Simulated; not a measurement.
# SiO2: element swaps in one structure, part 2 of 4

What happens to the structure of SiO2 under O → Te? Each swap replaces an element on all its sites; cell and atoms are relaxed again.

DFT PBE, scalar-relativistic, plane waves, PAW. The steps go on from the part before.

## 5. A loose first relaxation (SiTe2)

Contents of input.yaml:

```yaml
crystal:
  lattice:
    - [5.4200363203, 3.1292594285, 3.5484538108]
    - [-5.4200363203, 3.1292594285, 3.5484538108]
    - [0.0, -6.2585188571, 3.5484538108]
  atoms:
    - { symbol: Si, position: [0.7146837089, 0.2853162911, 0.5] }
    - { symbol: Si, position: [0.5, 0.7146837089, 0.2853162911] }
    - { symbol: Si, position: [0.2853162911, 0.5, 0.7146837089] }
    - { symbol: Te, position: [0.3093517594, 0.6906482406, 0.5] }
    - { symbol: Te, position: [0.5, 0.3093517594, 0.6906482406] }
    - { symbol: Te, position: [0.6906482406, 0.5, 0.3093517594] }
    - { symbol: Te, position: [0.0, 0.3340182142, 0.6659817858] }
    - { symbol: Te, position: [0.6659817858, 0.0, 0.3340182142] }
    - { symbol: Te, position: [0.3340182142, 0.6659817858, 0.0] }
basis:
  ecutwfc: 420
kpoints:
  mp_grid: { grid: [3, 3, 3] }
hamiltonian:
  xc: pbe
scf:
  occupations: { method: gaussian, width: 0.1 }
output:
  forces: true
  stress: true
  eigenvalues: true
relax:
  adjacent_minimum: "off"
  f_tol: 0.05
  max_steps: 60
  cell: { stress_tol: 0.5 }
```

The run is started by

```bash
$ dft run input.yaml --threads 2 --pin off --max-ram 5120MiB --backend cpu --events-out ev --progress --plain --runs-dir out
```

Output:

```text
Warning: RAYON_NUM_THREADS=2 ignored (pool sized by the plan → 2); use --threads N
Engine: dft, aarch64-unknown-linux-gnu
Pseudopotentials: kind: paw
Pseudopotential: Si, paw, valence charge 4, recommended cutoff 420 eV (normal), Si.paw
Pseudopotential: Te, paw, valence charge 16, recommended cutoff 420 eV (normal), Te.paw
Functional definition: PBE
  parameter kappa = 0.804
  parameter beta = 0.06672455060314922
  exchange = pbe_x(kappa = kappa, mu = beta*pi^2/3)
  correlation = pbe_c(beta = beta)
Crystal: 9 atoms, lattice volume = 361.106 Å³
Basis set: ecut = 420 eV, 7031 PW (Γ), exchange–correlation on 100×100×100 points (8 copies of the dense FFT grid, shifted against one another)
Bands: 65, of which v1, the nominal top of the filled ones, is band 54 counted from 1 (53 counted from 0)
Symmetry: 6 space group operations
Space group: R32 (ITA 155), of the structure as read, at distance tolerance 7.1e-5 Å
k-points: 6 of 27 (time reversal used)
Non-local potential: Si, projectors of the file, l = 0: 2, l = 1: 2, l = 2: 2
Non-local potential: Te, projectors of the file, l = 0: 2, l = 1: 2, l = 2: 2, l = 3: 2
PAW form: soft (Blöchl's): semilocal exchange-correlation on the pseudo side does not see the compensation charge
PAW one-centre angular grid: Si, 110 points (default); XC on 64 Gauss nodes
PAW one-centre angular grid: Te, 590 points (default); XC on 64 Gauss nodes
Initial density: superposition of atomic densities (neutral atoms: chi_scale 0, normalization atom), corrected by the library's trained network
Initial wavefunctions: pseudopotential atomic-orbital guess
Functional: x = pbe(κ = 0.804, μ = 0.2195149727645171), c = pbe(β = 0.06672455060314922)
SCF iter   1: F=—  HF=-43775.101202 eV  |F-HF|=—  |Δ(HF+E_count)|=         —  Δρ=3.42e-3  dr2=1.06e-1  ethr=1.77e-3  ⟨swp⟩=9.2  Hψ=1784  notcnv=0  defer=4
preconditioner: auto → Resta (q_TF=auto, 2.231 Å⁻¹)  ε∞=3.1  [insulator: Δε(μ)=0.296 eV  Ē_g=9.387 eV  σ=0.100 eV  W_gap=0.96  n_scr=74 (ndim 8)  ℏωp=13.5 eV  f_vac=0.320  D(μ)=0.10/eV (n_scr^D=0)  ε∞_Penn≈3.1]
SCF iter   2: F=—  HF=-43775.084608 eV  |F-HF|=—  |Δ(HF+E_count)|=   1.66e-2  Δρ=1.79e-3  dr2=2.32e-2  ethr=9.80e-5  ⟨swp⟩=2.0  Hψ=542  notcnv=0  defer=5
SCF iter   3: F=—  HF=-43775.081235 eV  |F-HF|=—  |Δ(HF+E_count)|=   3.37e-3  Δρ=4.04e-4  dr2=1.17e-3  ethr=2.15e-5  ⟨swp⟩=2.0  Hψ=492  notcnv=0  defer=5
SCF iter   4: F=—  HF=-43775.081342 eV  |F-HF|=—  |Δ(HF+E_count)|=   1.07e-4  Δρ=1.35e-4  dr2=1.38e-4  ethr=1.08e-6  ⟨swp⟩=2.0  Hψ=508  notcnv=0  defer=5
SCF iter   5: F=—  HF=-43775.081389 eV  |F-HF|=—  |Δ(HF+E_count)|=   4.72e-5  Δρ=4.48e-5  dr2=1.77e-5  ethr=1.28e-7  ⟨swp⟩=2.0  Hψ=542  notcnv=0  defer=5
SCF iter   6: F=—  HF=-43775.081616 eV  |F-HF|=—  |Δ(HF+E_count)|=   2.27e-4  Δρ=1.53e-5  dr2=1.74e-6  ethr=1.64e-8  ⟨swp⟩=3.0  Hψ=687  notcnv=0  defer=5
SCF iter   7: F=—  HF=-43775.081617 eV  |F-HF|=—  |Δ(HF+E_count)|=   9.07e-7  Δρ=4.78e-6  dr2=1.54e-7  ethr=1.61e-9  ⟨swp⟩=2.0  Hψ=669  notcnv=0  defer=5
SCF iter   8: F=-43775.081617 eV  HF=-43775.081617 eV  |F-HF|=7.35e-10  |Δ(HF+E_count)|=   3.31e-8  Δρ=1.26e-6  dr2=9.35e-9  ethr=9.26e-11  ⟨swp⟩=14.0  Hψ=1830  notcnv=0
SCF 1 converged in 8 iterations: F = -43775.081617 eV  dr2 = 9.35e-9
relax step   1: F+E_penalty+E_count = -43775.08161699 eV  Δ(F+E_penalty+E_count) = +0.000e0 eV  max|allowed force component| = 5.818e0 eV/Å  Δτ_max = 0.0000 Å  P = +22.351 GPa  Ω = 361.106 Å³  (8 SCF iters, dr2 threshold 1.00e-7 eV, accepted)
Crystal: 9 atoms, lattice volume = 396.763 Å³
Basis set: ecut = 420 eV, 7795 PW (Γ), exchange–correlation on 100×100×100 points (8 copies of the dense FFT grid, shifted against one another)
Initial density: handed on by an earlier stage of this run
Initial wavefunctions: those handed on with the density
iter 1 solved again at ethr=5.73e-4 eV; its pass at ethr=3.10e-3 eV (dr2=6.19e-1 eV) is discarded
SCF iter   1: F=—  HF=-43783.019839 eV  |F-HF|=—  |Δ(HF+E_count)|=         —  Δρ=8.88e-3  dr2=6.17e-1  ethr=5.73e-4  ⟨swp⟩=1.7  Hψ=2076  notcnv=0
preconditioner: auto → none  [metal: Δε(μ)=0.073 eV  Ē_g=8.764 eV  σ=0.100 eV  W_gap=0.39  n_scr=74 (ndim 8)  ℏωp=12.9 eV  f_vac=0.323  D(μ)=0.73/eV (n_scr^D=0)]
SCF iter   2: F=—  HF=-43782.901166 eV  |F-HF|=—  |Δ(HF+E_count)|=   1.19e-1  Δρ=4.57e-3  dr2=2.11e-1  ethr=5.71e-4  ⟨swp⟩=5.0  Hψ=698  notcnv=0
preconditioner: auto → Resta (q_TF=auto, 2.196 Å⁻¹)  ε∞=3.2  [insulator: Δε(μ)=0.178 eV  Ē_g=8.754 eV  σ=0.100 eV  W_gap=0.79  n_scr=74 (ndim 8)  ℏωp=12.9 eV  f_vac=0.317  D(μ)=0.39/eV (n_scr^D=0)  ε∞_Penn≈3.2]
SCF iter   3: F=—  HF=-43782.854383 eV  |F-HF|=—  |Δ(HF+E_count)|=   4.68e-2  Δρ=2.65e-3  dr2=2.65e-2  ethr=1.96e-4  ⟨swp⟩=2.7  Hψ=565  notcnv=0  defer=24
SCF iter   4: F=—  HF=-43782.852055 eV  |F-HF|=—  |Δ(HF+E_count)|=   2.33e-3  Δρ=3.26e-4  dr2=7.55e-4  ethr=2.45e-5  ⟨swp⟩=2.0  Hψ=509  notcnv=0  defer=24
SCF iter   5: F=—  HF=-43782.852332 eV  |F-HF|=—  |Δ(HF+E_count)|=   2.76e-4  Δρ=1.14e-4  dr2=1.11e-4  ethr=6.99e-7  ⟨swp⟩=2.0  Hψ=466  notcnv=0  defer=24
SCF iter   6: F=—  HF=-43782.852389 eV  |F-HF|=—  |Δ(HF+E_count)|=   5.74e-5  Δρ=2.90e-5  dr2=7.48e-6  ethr=1.02e-7  ⟨swp⟩=2.0  Hψ=508  notcnv=0  defer=24
SCF iter   7: F=-43782.852391 eV  HF=-43782.852391 eV  |F-HF|=2.67e-7  |Δ(HF+E_count)|=   2.33e-6  Δρ=1.07e-5  dr2=8.91e-7  ethr=8.33e-10  ⟨swp⟩=14.5  Hψ=1899  notcnv=0
SCF 2 converged in 7 iterations: F = -43782.852391 eV  dr2 = 8.91e-7
relax step   2: F+E_penalty+E_count = -43782.85239104 eV  Δ(F+E_penalty+E_count) = -7.771e0 eV  max|allowed force component| = 2.680e0 eV/Å  Δτ_max = 0.1950 Å  P = +9.768 GPa  Ω = 396.763 Å³  energy of the carried Pulay correction = -4.243e-3 eV  (7 SCF iters, dr2 threshold 9.00e-7 eV, accepted)
Crystal: 9 atoms, lattice volume = 414.008 Å³
Basis set: ecut = 420 eV, 8149 PW (Γ), exchange–correlation on 100×100×100 points (8 copies of the dense FFT grid, shifted against one another)
iter 1 solved again at ethr=4.12e-4 eV; its pass at ethr=3.10e-3 eV (dr2=4.45e-1 eV) is discarded
SCF iter   1: F=—  HF=-43785.646081 eV  |F-HF|=—  |Δ(HF+E_count)|=         —  Δρ=8.14e-3  dr2=4.48e-1  ethr=4.12e-4  ⟨swp⟩=1.0  Hψ=2005  notcnv=0
preconditioner: auto → Resta (q_TF=auto, 2.181 Å⁻¹)  ε∞=3.4  [insulator: Δε(μ)=0.260 eV  Ē_g=8.164 eV  σ=0.100 eV  W_gap=0.91  n_scr=74 (ndim 8)  ℏωp=12.6 eV  f_vac=0.298  D(μ)=0.36/eV (n_scr^D=0)  ε∞_Penn≈3.4]
SCF iter   2: F=—  HF=-43785.549790 eV  |F-HF|=—  |Δ(HF+E_count)|=   9.63e-2  Δρ=4.12e-3  dr2=7.47e-2  ethr=4.12e-4  ⟨swp⟩=3.2  Hψ=585  notcnv=0
SCF iter   3: F=—  HF=-43785.537072 eV  |F-HF|=—  |Δ(HF+E_count)|=   1.27e-2  Δρ=1.20e-3  dr2=6.06e-3  ethr=6.92e-5  ⟨swp⟩=2.0  Hψ=526  notcnv=0
SCF iter   4: F=—  HF=-43785.537905 eV  |F-HF|=—  |Δ(HF+E_count)|=   8.33e-4  Δρ=2.63e-4  dr2=4.64e-4  ethr=5.61e-6  ⟨swp⟩=2.0  Hψ=528  notcnv=0
SCF iter   5: F=—  HF=-43785.538129 eV  |F-HF|=—  |Δ(HF+E_count)|=   2.24e-4  Δρ=8.19e-5  dr2=5.22e-5  ethr=4.30e-7  ⟨swp⟩=3.0  Hψ=709  notcnv=0
SCF iter   6: F=—  HF=-43785.538175 eV  |F-HF|=—  |Δ(HF+E_count)|=   4.62e-5  Δρ=2.50e-5  dr2=4.73e-6  ethr=4.83e-8  ⟨swp⟩=2.0  Hψ=708  notcnv=0
SCF iter   7: F=-43785.538179 eV  HF=-43785.538179 eV  |F-HF|=6.50e-8  |Δ(HF+E_count)|=   3.53e-6  Δρ=6.94e-6  dr2=4.84e-7  ethr=8.33e-10  ⟨swp⟩=12.5  Hψ=1821  notcnv=0
SCF 3 converged in 7 iterations: F = -43785.538179 eV  dr2 = 4.84e-7
relax step   3: F+E_penalty+E_count = -43785.53817852 eV  Δ(F+E_penalty+E_count) = -2.686e0 eV  max|allowed force component| = 5.663e-1 eV/Å  Δτ_max = 0.1979 Å  P = +3.052 GPa  Ω = 414.008 Å³  energy of the carried Pulay correction = -6.156e-3 eV  (7 SCF iters, dr2 threshold 9.00e-7 eV, accepted)
[... 12 lines left out ...]
relax step   4: F+E_penalty+E_count = -43785.81906882 eV  Δ(F+E_penalty+E_count) = -2.809e-1 eV  max|allowed force component| = 5.974e-1 eV/Å  Δτ_max = 0.1981 Å  P = +0.196 GPa  Ω = 450.328 Å³  energy of the carried Pulay correction = -9.921e-3 eV  (7 SCF iters, dr2 threshold 9.00e-7 eV, accepted)
[... 12 lines left out ...]
relax step   5: F+E_penalty+E_count = -43785.91336500 eV  Δ(F+E_penalty+E_count) = -9.430e-2 eV  max|allowed force component| = 6.722e-1 eV/Å  Δτ_max = 0.1389 Å  P = -0.319 GPa  Ω = 458.568 Å³  energy of the carried Pulay correction = -1.073e-2 eV  (7 SCF iters, dr2 threshold 9.00e-7 eV, accepted)
[... 12 lines left out ...]
relax step   6: F+E_penalty+E_count = -43785.98881852 eV  Δ(F+E_penalty+E_count) = -7.545e-2 eV  max|allowed force component| = 2.398e-2 eV/Å  Δτ_max = 0.0536 Å  P = +0.161 GPa  Ω = 443.549 Å³  energy of the carried Pulay correction = -9.244e-3 eV  (7 SCF iters, dr2 threshold 9.00e-7 eV, accepted)
Basis set: ecut = 420 eV, 8605 PW (Γ), exchange–correlation on 108×108×108 points (8 copies of the dense FFT grid, shifted against one another)
Initial wavefunctions: pseudopotential atomic-orbital guess (no wavefunctions were taken with the density)
iter 1 solved again at ethr=1.34e-6 eV; its pass at ethr=3.10e-3 eV (dr2=1.45e-3 eV) is discarded
SCF iter   1: F=—  HF=-43785.983640 eV  |F-HF|=—  |Δ(HF+E_count)|=         —  Δρ=3.38e-4  dr2=2.89e-5  ethr=1.34e-6  ⟨swp⟩=3.0  Hψ=2599  notcnv=0
preconditioner: auto → Resta (q_TF=auto, 2.156 Å⁻¹)  ε∞=3.4  [insulator: Δε(μ)=0.188 eV  Ē_g=7.828 eV  σ=0.100 eV  W_gap=0.54  n_scr=74 (ndim 8)  ℏωp=12.2 eV  f_vac=0.304  D(μ)=1.59/eV (n_scr^D=0)  ε∞_Penn≈3.4]
SCF iter   2: F=—  HF=-43785.995044 eV  |F-HF|=—  |Δ(HF+E_count)|=   1.14e-2  Δρ=1.70e-4  dr2=4.67e-6  ethr=2.68e-8  ⟨swp⟩=4.0  Hψ=935  notcnv=0
SCF iter   3: F=—  HF=-43785.999657 eV  |F-HF|=—  |Δ(HF+E_count)|=   4.61e-3  Δρ=4.83e-5  dr2=1.38e-6  ethr=4.33e-9  ⟨swp⟩=3.5  Hψ=654  notcnv=0
SCF iter   4: F=—  HF=-43786.000112 eV  |F-HF|=—  |Δ(HF+E_count)|=   4.55e-4  Δρ=1.01e-5  dr2=4.32e-7  ethr=1.28e-9  ⟨swp⟩=3.0  Hψ=604  notcnv=0
SCF iter   5: F=—  HF=-43786.000128 eV  |F-HF|=—  |Δ(HF+E_count)|=   1.58e-5  Δρ=1.67e-6  dr2=5.90e-8  ethr=4.00e-10  ⟨swp⟩=2.0  Hψ=487  notcnv=0
SCF iter   6: F=-43786.000128 eV  HF=-43786.000128 eV  |F-HF|=3.99e-9  |Δ(HF+E_count)|=   3.67e-8  Δρ=6.43e-7  dr2=6.79e-9  ethr=8.33e-12  ⟨swp⟩=7.3  Hψ=1694  notcnv=0
SCF 7 converged in 6 iterations: F = -43786.000128 eV  dr2 = 6.79e-9
relax step   7: F+E_penalty+E_count = -43786.00012766 eV  Δ(F+E_penalty+E_count) = -1.131e-2 eV  max|allowed force component| = 2.474e-2 eV/Å  Δτ_max = 0.0000 Å  P = +0.186 GPa  Ω = 443.549 Å³  stress off target by 3.32e-1 GPa  SCF on the basis re-selected at this cell (its energy is not comparable with the rows above)  (6 SCF iters)
basis re-selected at this cell: Δ(F+E_penalty+E_count) = -1.131e-2 eV, ΔP = +0.024 GPa vs the last step (what re-selecting the basis moved, of the pressure what is left beyond the Pulay correction that the steps carried, after the strain that the cell walked since its last selection, with what the two solves' SCF thresholds leave and, on support functions, any second-order correction that the steps lacked; it is no measure of the basis error at this ecutwfc). The dense FFT grid was sized anew with the basis: this SCF ran on 54×54×54 points, the steps before it on 50×50×50, so part of this shift can come from that change (see relax.cell in the input reference). This SCF's stress stands 3.32e-1 GPa from its target on what of the cell is left free (relax.cell.stress_tol is 5.00e-1 GPa) and its largest allowed force component is 2.47e-2 eV/Å (relax.f_tol is 5.00e-2 eV/Å): within both
SCF converged after 6 iterations
Free energy (F): -43786.000128 eV
Harris-Foulkes:  -43786.000128 eV  (|F-HF|=3.99e-9)
Internal energy: -43785.992305 eV  (E = F + TS)
E sigma→0 (E₀):  -43785.996216 eV
Entropy (-TS):   -0.007823 eV (-0.869 meV/atom)
Fermi energy:    3.004797 eV
--- Per-component energies (eV) ---
  E_band       = -2144.393952
  E_kinetic    = 1198.768922
  E_local      = -12577.734520  (includes V_loc(G=0)·N_el)
  E_nonlocal   = -1785.109921
  E_hartree    = 7032.976827
  E_xc         = -906.264703
  E_vxc        = -757.806303  (∫ρ·V_xc dr)
  E_paw        = -29512.480173  (= ΣΔE_a)
  E_vpaw       = -2288.461481  (= ΣTr[D̂ρ^β])
  E_aug_tail   = -0.001048  (compensation charges beyond the density's cutoff)
  E_ewald      = -7236.147689
  E_smearing   = -0.007823  (= −TS)
  E_closure    = -0.000000  (closes the sum)
  Σ components = -43786.000128   (vs F -43786.000128, Δ=0.00e0)
--- Forces (eV/Å), atoms counted from 1 ---
  atom   1  Si     0.00915315     0.00000000     0.00000000
  atom   2  Si    -0.00457657     0.00792686     0.00000000
  atom   3  Si    -0.00457657    -0.00792686    -0.00000000
  atom   4  Te     0.02473722    -0.00000000     0.00000000
  atom   5  Te    -0.01236861     0.02142306     0.00000000
  atom   6  Te    -0.01236861    -0.02142306    -0.00000000
  atom   7  Te     0.00464536    -0.00804599    -0.00000000
  atom   8  Te     0.00464536     0.00804599     0.00000000
  atom   9  Te    -0.00929071     0.00000000    -0.00000000
  max |Σ_I F_I| component: 6.94e-18 eV/Å
--- Stress (GPa, compression-positive) ---
        0.112302      -0.000000      -0.000000
       -0.000000       0.112302      -0.000000
       -0.000000      -0.000000       0.332332
  P = ⅓ Tr σ = 0.1856 GPa (1.856 kbar)
--- Band table (eV; the first three rows and the last of 6) ---
  k-point 0: bands = ["-34.0860", "-34.0860", "-34.0853", "-34.0852", "-34.0850", "-34.0850", "-33.9044", "-33.9043", "-33.9043", "-33.8419", "-33.8419", "-33.8418", "-33.8096", "-33.8091", "-33.8091", "-33.7553", "-33.7540", "-33.7540", "-33.7396", "-33.7396", "-33.7392", "-33.6011", "-33.5985", "-33.5985", "-33.5152", "-33.5152", "-33.5152", "-33.4942", "-33.4937", "-33.4937", "-9.8596", "-8.8849", "-8.8849", "-8.0090", "-7.8983", "-7.8983", "-5.4321", "-5.4321", "-2.7319", "-2.2983", "-0.9564", "-0.9564", "-0.6716", "0.0052", "0.0052", "0.1317", "0.2186", "0.2186", "1.3048", "1.3048", "2.1290", "2.2850", "2.2850", "3.0107", "3.0676", "3.3681", "3.3681", "4.8409", "4.8409", "5.4114", "5.8416", "5.8416", "6.1559", "6.8936", "7.0550"]
  k-point 1: bands = ["-34.0860", "-34.0859", "-34.0852", "-34.0852", "-34.0850", "-34.0850", "-33.9044", "-33.9043", "-33.9042", "-33.8420", "-33.8418", "-33.8418", "-33.8096", "-33.8092", "-33.8091", "-33.7551", "-33.7546", "-33.7536", "-33.7398", "-33.7394", "-33.7392", "-33.6007", "-33.5997", "-33.5977", "-33.5152", "-33.5152", "-33.5152", "-33.4941", "-33.4939", "-33.4936", "-9.7489", "-9.1405", "-8.7350", "-8.1634", "-7.9569", "-7.7934", "-5.7335", "-4.7073", "-3.0521", "-2.0955", "-1.2407", "-0.9198", "-0.7892", "-0.0484", "0.0676", "0.1773", "0.2741", "0.3462", "1.1648", "1.3992", "1.6621", "1.9307", "2.3790", "2.6522", "3.1131", "3.6408", "4.0510", "4.7532", "5.1207", "5.6253", "5.8481", "5.9369", "6.3081", "6.9750", "7.3233"]
  k-point 2: bands = ["-34.0860", "-34.0859", "-34.0852", "-34.0852", "-34.0850", "-34.0850", "-33.9044", "-33.9043", "-33.9042", "-33.8420", "-33.8419", "-33.8417", "-33.8095", "-33.8092", "-33.8091", "-33.7551", "-33.7546", "-33.7536", "-33.7398", "-33.7394", "-33.7392", "-33.6007", "-33.5997", "-33.5978", "-33.5152", "-33.5152", "-33.5152", "-33.4941", "-33.4939", "-33.4936", "-9.6137", "-9.2571", "-8.7425", "-8.2064", "-8.0457", "-7.8314", "-5.5605", "-4.2986", "-3.4270", "-1.9656", "-1.2773", "-1.0986", "-0.9029", "-0.0669", "0.0489", "0.2178", "0.2629", "0.4732", "1.1327", "1.4588", "1.5282", "1.8402", "1.9905", "2.5477", "3.3387", "3.9180", "4.4481", "4.7684", "5.2077", "5.6712", "5.7179", "5.8473", "6.3717", "6.8792", "7.1219"]
  k-point 5: bands = ["-34.0860", "-34.0859", "-34.0852", "-34.0852", "-34.0850", "-34.0850", "-33.9044", "-33.9043", "-33.9042", "-33.8421", "-33.8418", "-33.8417", "-33.8095", "-33.8092", "-33.8091", "-33.7551", "-33.7546", "-33.7536", "-33.7398", "-33.7394", "-33.7392", "-33.6007", "-33.5997", "-33.5978", "-33.5152", "-33.5152", "-33.5152", "-33.4941", "-33.4939", "-33.4936", "-9.5396", "-9.1233", "-8.9230", "-8.2447", "-8.2137", "-7.8382", "-4.9981", "-4.4648", "-3.4641", "-2.0476", "-1.3394", "-1.1633", "-0.9816", "0.0651", "0.0774", "0.1705", "0.2778", "0.3964", "1.1903", "1.3803", "1.5580", "1.6403", "1.7975", "2.2466", "4.0474", "4.2973", "4.3393", "4.8649", "5.1113", "5.5393", "5.7692", "5.9027", "6.5016", "6.7911", "7.1348"]
--- Relaxed structure (6 steps of the walk, 6 accepted, 1 SCFs on fresh bases) ---
  F+E_penalty+E_count = -43786.00012766 eV   max|allowed force component| = 2.474e-2 eV/Å   (the final SCF, on the basis selected at the relaxed cell)
  cell:  # Å, volume = 443.5490 Å³
    - [5.759349123703042, 3.3251617669088556, 3.8601498902761153]
    - [-5.759349123703042, 3.3251617669088556, 3.8601498902761153]
    - [-2.6615480378246506e-34, -6.650323533872103, 3.8601498902292617]
  atoms:
    - { symbol: Si, position: [0.7116577244724596, 0.2883422755275405, 0.4999999999999999] }
    - { symbol: Si, position: [0.5, 0.7116577244724595, 0.2883422755275403] }
    - { symbol: Si, position: [0.2883422755275403, 0.49999999999999994, 0.7116577244724595] }
    - { symbol: Te, position: [0.2732487804089316, 0.7267512195910684, 0.4999999999999999] }
    - { symbol: Te, position: [0.49999999999999994, 0.27324878040893147, 0.7267512195910684] }
    - { symbol: Te, position: [0.7267512195910684, 0.49999999999999994, 0.2732487804089315] }
    - { symbol: Te, position: [5.551115123125783e-17, 0.29285298753051286, 0.7071470124694872] }
    - { symbol: Te, position: [0.7071470124694872, -5.551115123125783e-17, 0.29285298753051275] }
    - { symbol: Te, position: [0.2928529875305128, 0.7071470124694872, 0.0] }
```

Run time: 66 s. Hardware: 2 threads of Arm Neoverse V2, shared host; peak memory 0.7 GiB.

Step by step:

| step | E - E(step 1) (eV/cell) | largest force component (eV/Å) | pressure (GPa) | volume (Å³) |
| --- | --- | --- | --- | --- |
| 1 | 0.0000 | 5.8178 | 22.35 | 361.11 |
| 2 | -7.7708 | 2.6797 | 9.77 | 396.76 |
| 3 | -10.4566 | 0.5663 | 3.05 | 414.01 |
| 4 | -10.7375 | 0.5974 | 0.20 | 450.33 |
| 5 | -10.8317 | 0.6722 | -0.32 | 458.57 |
| 6 | -10.9072 | 0.0240 | 0.16 | 443.55 |
| 7 | -10.9185 | 0.0247 | 0.19 | 443.55 |

Step 1 is the start. Step 7 repeats the geometry before it on a plane-wave basis chosen anew for that cell, so its energy need not be comparable with the rows above.

Lengths and angles in the start's conventional setting:

|  | before | after | change |
| --- | --- | --- | --- |
| a (Å) | 10.840 | 11.519 | +6.3 % |
| b (Å) | 10.840 | 11.519 | +6.3 % |
| c (Å) | 10.645 | 11.580 | +8.8 % |
| volume (Å³/atom) | 40.12 | 49.28 | +22.8 % |
| shortest distance (Å) | 2.189 | 2.529 | +15.5 % |
| space group (0.01 Å) | R32 | R32 | same |

Forces and stress were held to the start's 6 operations: a distortion of lower symmetry was not tested.

(Continued in part 3 of 4.)
